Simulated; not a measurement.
# CsLu: from a guess to a relaxed structure, part 2 of 2

The task: take a trial cell of CsLu to zero force and stress, then test the end with a random kick.

DFT PBE, scalar-relativistic, plane waves, PAW. Earlier steps stand in the parts before.

### Step 4. Final relaxation

The end of the coarse run is made exact in the group found at a tolerance of 0.06 Å and reduced to its primitive cell.

input.yaml reads:

```yaml
crystal:
  lattice:
    - [0.0, 3.8052960033, 3.8052960033]
    - [3.8052960033, 0.0, 3.8052960033]
    - [3.8052960033, 3.8052960033, 0.0]
  atoms:
    - { symbol: Cs, position: [0.5, 0.5, 0.5] }
    - { symbol: Lu, position: [0.0, 0.0, 0.0] }
basis:
  ecutwfc: 420
kpoints:
  mp_grid: { grid: [12, 12, 12] }
hamiltonian:
  xc: pbe
scf:
  occupations: { method: gaussian, width: 0.1 }
output:
  forces: true
  stress: true
  eigenvalues: true
relax:
  adjacent_minimum: "off"
  f_tol: 0.01
  max_steps: 80
  cell: { stress_tol: 0.05 }
```

Started as:

```bash
> dft run input.yaml --threads 1 --pin off --max-ram 2560MiB --backend cpu --events-out ev --progress --plain --runs-dir out
```

The log of the run (excerpt; [...] marks lines left out):

```text
Warning: RAYON_NUM_THREADS=1 ignored (pool sized by the plan → 1); use --threads N
[...]
Pseudopotentials: kind: paw
Pseudopotential: Cs, paw, valence charge 9, recommended cutoff 420 eV (normal), Cs.paw
Pseudopotential: Lu, paw, valence charge 25, recommended cutoff 420 eV (normal), Lu.paw
Functional definition: PBE
[...]
Crystal: 2 atoms, lattice volume = 110.203 Å³
Basis set: ecut = 420 eV, 2109 PW (Γ), exchange–correlation on 72×72×72 points (8 copies of the dense FFT grid, shifted against one another)
Bands: 21, of which v1, the nominal top of the filled ones, is band 17 counted from 1 (16 counted from 0)
Symmetry: 48 space group operations
Space group: Fm-3m (ITA 225), of the structure as read, at distance tolerance 4.8e-5 Å
k-points: 72 of 1728
[...]
SCF iter   1: F=—  HF=-20400.444321 eV  |F-HF|=—  |Δ(HF+E_count)|=         —  Δρ=2.80e-3  dr2=1.15e-2  ethr=1.77e-3  ⟨swp⟩=8.0  Hψ=18008  notcnv=0
[...]
--- Forces (eV/Å), atoms counted from 1 ---
  atom   1  Cs     0.00000000    -0.00000000     0.00000000
  atom   2  Lu    -0.00000000    -0.00000000     0.00000000
[...]
--- Stress (GPa, compression-positive) ---
        0.010314       0.000000      -0.000000
        0.000000       0.010314       0.000000
       -0.000000       0.000000       0.010314
  P = ⅓ Tr σ = 0.0103 GPa (0.103 kbar)
--- Band table (eV; the first three rows and the last of 72) ---
[... band rows left out ...]
[...]
--- Relaxed structure (3 steps of the walk, 3 accepted, 1 SCFs on fresh bases) ---
  F+E_penalty+E_count = -20400.44290219 eV   max|allowed force component| = 4.865e-30 eV/Å   (the final SCF, on the basis selected at the relaxed cell)
  cell:  # Å, volume = 113.5613 Å³
    - [1.7192470326986104e-33, 3.843557824154241, 3.843557824154241]
    - [3.843557824154241, 2.5476860164477963e-35, 3.843557824154241]
    - [3.843557824154241, 3.843557824154241, -1.465360487861133e-33]
  atoms:
    - { symbol: Cs, position: [0.5, 0.5, 0.5] }
    - { symbol: Lu, position: [2.636032811792078e-36, -3.031437733616127e-36, -3.5586442956185684e-36] }
```

Run time: 2.2 min. Hardware: 1 thread of Intel Xeon at 2.50GHz (Skylake/Cascade Lake), shared host; peak memory 0.54 GiB.

Step by step:

```
step  energy from step 1 (eV/cell)  largest force component (eV/Å)  pressure (GPa)  volume (Å³)
   1                        0.0000                          0.0000            0.22       110.20
   2                       -0.0009                          0.0000            0.16       111.04
   3                       -0.0020                          0.0000            0.01       113.56
   4                       -0.0023                          0.0000            0.01       113.56
```

Step 1 is the start. Step 4 repeats the geometry before it on a plane-wave basis chosen anew for that cell, so its energy need not be comparable with the rows above.

Lengths and angles in the start's conventional setting:

|  | before | after | change |
| --- | --- | --- | --- |
| a (Å) | 7.611 | 7.687 | +1.0 % |
| b (Å) | 7.611 | 7.687 | +1.0 % |
| c (Å) | 7.611 | 7.687 | +1.0 % |
| volume (Å³/atom) | 55.10 | 56.78 | +3.0 % |
| shortest distance (Å) | 3.805 | 3.844 | +1.0 % |
| space group (0.01 Å) | Fm-3m | Fm-3m | same |

The run keeps the 48 symmetry operations of the start, so it could not have lowered the symmetry.

### Step 5. Changed: ecutwfc 500 eV, lower_state_search standard

input.yaml reads:

```yaml
crystal:
  lattice:
    - [0.0, 3.8435578242, 3.8435578242]
    - [3.8435578242, 0.0, 3.8435578242]
    - [3.8435578242, 3.8435578242, 0.0]
  atoms:
    - { symbol: Cs, position: [0.5, 0.5, 0.5] }
    - { symbol: Lu, position: [0.0, 0.0, 0.0] }
basis:
  ecutwfc: "500 eV"
kpoints:
  mp_grid: { grid: [12, 12, 12] }
hamiltonian:
  xc: pbe
scf:
  occupations: { method: gaussian, width: 0.1 }
  lower_state_search: standard
output:
  forces: true
  eigenvalues: true
  stress: true
```

Started as:

```bash
> dft run input.yaml --threads 1 --pin off --max-ram 2560MiB --backend cpu --events-out ev --progress --plain --runs-dir out
```

The log of the run (excerpt; [...] marks lines left out):

```text
Warning: RAYON_NUM_THREADS=1 ignored (pool sized by the plan → 1); use --threads N
[...]
[... 4 set-up lines as earlier in the session ...]
[...]
Crystal: 2 atoms, lattice volume = 113.561 Å³
Basis set: ecut = 500 eV, 2891 PW (Γ), exchange–correlation on 80×80×80 points (8 copies of the dense FFT grid, shifted against one another)
Bands: 21, of which v1, the nominal top of the filled ones, is band 17 counted from 1 (16 counted from 0)
[... 2 set-up lines as earlier in the session ...]
k-points: 72 of 1728
[...]
SCF iter   1: F=—  HF=-20400.445578 eV  |F-HF|=—  |Δ(HF+E_count)|=         —  Δρ=2.90e-3  dr2=1.35e-2  ethr=1.77e-3  ⟨swp⟩=6.1  Hψ=14819  notcnv=0
[...]
SCF iter   8: F=-20400.444119 eV  HF=-20400.444119 eV  |F-HF|=2.38e-9  |Δ(HF+E_count)|=   2.78e-8  Δρ=4.06e-6  dr2=2.25e-8  ethr=2.94e-10  ⟨swp⟩=9.8  Hψ=8588  notcnv=0
[...]
SCF converged after 8 iterations
Free energy (F): -20400.444119 eV
[...]
E sigma→0 (E₀):  -20400.438182 eV
Entropy (-TS):   -0.011874 eV (-5.937 meV/atom)
Fermi energy:    6.013598 eV
[...]
--- Forces (eV/Å), atoms counted from 1 ---
  atom   1  Cs     0.00000000    -0.00000000    -0.00000000
  atom   2  Lu    -0.00000000     0.00000000     0.00000000
[...]
--- Stress (GPa, compression-positive) ---
        0.010520       0.000000      -0.000000
       -0.000000       0.010520       0.000000
       -0.000000       0.000000       0.010520
  P = ⅓ Tr σ = 0.0105 GPa (0.105 kbar)
--- Band table (eV; the first three rows and the last of 72) ---
  k-point 0: bands = ["-52.4101", "-23.0181", "-23.0181", "-23.0181", "-16.6741", "-3.5277", "-3.5277", "-3.5277", "-1.0963", "-1.0963", "-1.0963", "-1.0884", "-1.0884", "-1.0884", "-1.0763", "2.5275", "6.1213", "6.1213", "6.1213", "6.2479", "6.2479", "10.5036", "10.5036", "10.5036", "10.5239"]
[...]
```

Wall time 37 s (1 thread of Intel Xeon at 2.50GHz (Skylake/Cascade Lake), shared host); peak memory 0.55 GiB.

| run | ending | energy change | pressure (GPa) | gap (eV) | force (eV/Å) | cycles | time |
| --- | --- | --- | --- | --- | --- | --- | --- |
| step 4 | converged | 0 | 0.0 | 0.00 | 0.00 | - | 2.2 min |
| variant | converged | -0.6 meV/atom | 0.0 | 0.00 | 0.00 | 8 | 37 s |

Changing the cutoff and search for lower states moves the energy by -0.6 meV/atom.

### Step 6. Reference for the kick test

input.yaml reads:

```yaml
crystal:
  lattice:
    - [0.0, 3.8435578242, 3.8435578242]
    - [7.6871156483, 3.8435578242, -3.8435578242]
    - [-7.6871156483, 3.8435578242, -3.8435578242]
  atoms:
    - { symbol: Cs, position: [0.0, 0.25, 0.75] }
    - { symbol: Cs, position: [0.5, 0.75, 0.75] }
    - { symbol: Cs, position: [0.5, 0.25, 0.25] }
    - { symbol: Cs, position: [0.0, 0.75, 0.25] }
    - { symbol: Lu, position: [0.0, 0.5, 0.5] }
    - { symbol: Lu, position: [0.5, 0.0, 0.5] }
    - { symbol: Lu, position: [0.5, 0.5, 1.0] }
    - { symbol: Lu, position: [0.0, 1.0, 1.0] }
basis:
  ecutwfc: 420
kpoints:
  mp_grid: { grid: [4, 4, 4] }
hamiltonian:
  xc: pbe
scf:
  occupations: { method: gaussian, width: 0.2 }
  lower_state_search: "off"
output:
  forces: true
  stress: true
  eigenvalues: true
```

Started as:

```bash
> dft run input.yaml --threads 1 --pin off --max-ram 2560MiB --backend cpu --events-out ev --progress --plain --runs-dir out
```

The log of the run:

```text
Warning: RAYON_NUM_THREADS=1 ignored (pool sized by the plan → 1); use --threads N
band count auto-derived: 85 (N_el = 136.0; filled up to band 68; 82 by the electrons, moments and atoms)
[... 9 set-up lines as earlier in the session ...]
Crystal: 8 atoms, lattice volume = 454.245 Å³
Basis set: ecut = 420 eV, 8965 PW (Γ), exchange–correlation on 80×128×128 points (8 copies of the dense FFT grid, shifted against one another)
Bands: 85, of which v1, the nominal top of the filled ones, is band 68 counted from 1 (67 counted from 0)
Symmetry: 32 space group operations
Space group: Fm-3m (ITA 225), of the structure as read, at distance tolerance 7.7e-5 Å
k-points: 21 of 64
[... 8 set-up lines as earlier in the session ...]
SCF iter   1: F=—  HF=-81601.850466 eV  |F-HF|=—  |Δ(HF+E_count)|=         —  Δρ=2.98e-3  dr2=5.78e-2  ethr=1.77e-3  ⟨swp⟩=6.7  Hψ=6700  notcnv=0
preconditioner: auto → Kerker (q_TF=auto, 2.232 Å⁻¹)  [metal: Δε(μ)=0.079 eV  Ē_g=7.587 eV  σ=0.200 eV  W_gap=0.22  n_scr=80 (ndim 8)  ℏωp=17.1 eV  f_vac=0.000  D(μ)=11.31/eV (n_scr^D=64)]
SCF iter   2: F=—  HF=-81601.846940 eV  |F-HF|=—  |Δ(HF+E_count)|=   3.53e-3  Δρ=1.51e-3  dr2=1.13e-2  ethr=4.25e-5  ⟨swp⟩=2.9  Hψ=3913  notcnv=0
SCF iter   3: F=—  HF=-81601.833812 eV  |F-HF|=—  |Δ(HF+E_count)|=   1.31e-2  Δρ=1.27e-3  dr2=1.17e-2  ethr=8.31e-6  ⟨swp⟩=2.0  Hψ=3051  notcnv=0  defer=2
SCF iter   4: F=—  HF=-81601.833295 eV  |F-HF|=—  |Δ(HF+E_count)|=   5.18e-4  Δρ=5.67e-4  dr2=2.58e-3  ethr=8.31e-6  ⟨swp⟩=2.0  Hψ=2570  notcnv=0  defer=2
SCF iter   5: F=—  HF=-81601.833570 eV  |F-HF|=—  |Δ(HF+E_count)|=   2.75e-4  Δρ=3.75e-4  dr2=7.77e-4  ethr=1.89e-6  ⟨swp⟩=2.1  Hψ=3313  notcnv=0  defer=2
SCF iter   6: F=—  HF=-81601.833469 eV  |F-HF|=—  |Δ(HF+E_count)|=   1.01e-4  Δρ=9.73e-5  dr2=5.78e-5  ethr=5.71e-7  ⟨swp⟩=2.0  Hψ=3497  notcnv=0
SCF iter   7: F=—  HF=-81601.833642 eV  |F-HF|=—  |Δ(HF+E_count)|=   1.73e-4  Δρ=4.69e-5  dr2=1.14e-5  ethr=4.25e-8  ⟨swp⟩=2.1  Hψ=3254  notcnv=0
SCF iter   8: F=—  HF=-81601.833514 eV  |F-HF|=—  |Δ(HF+E_count)|=   1.28e-4  Δρ=1.56e-5  dr2=1.45e-6  ethr=8.36e-9  ⟨swp⟩=3.0  Hψ=4210  notcnv=0
SCF iter   9: F=—  HF=-81601.833513 eV  |F-HF|=—  |Δ(HF+E_count)|=   9.79e-7  Δρ=4.83e-6  dr2=1.00e-7  ethr=7.35e-11  ⟨swp⟩=9.5  Hψ=13734  notcnv=0
```

It took 1.7 min on 1 thread of Intel Xeon at 2.50GHz (Skylake/Cascade Lake), shared host.

Time ran out before the run ended; nothing from it is used below.

The cell holds 8 atoms, 4 times the relaxed one.

### Step 7. What came out

The summary covers parts 1 to 2. Changes of volume or cell count from the first structure of part 1.

| quantity | value |
| --- | --- |
| symmetry at the end (tolerance 0.05 Å) | space group Fm-3m (No. 225) |
| conventional cell | a = 7.687 Å, b = 7.687 Å, c = 7.687 Å, α = 90.00°, β = 90.00°, γ = 90.00° |
| volume | 56.78 Å³/atom |
| energy over the elements | +1.38 eV/atom |
| gap on the mesh | none (metal) |

**Reading.** The space group Fm-3m (No. 225) is kept, and the volume per atom grows by 37.0 % from the first guess. With a positive formation energy it can't be a ground state. No finished test with a distortion of lower symmetry is shown, so the end may be a saddle point. The runs treat Lu without spin-orbit coupling.
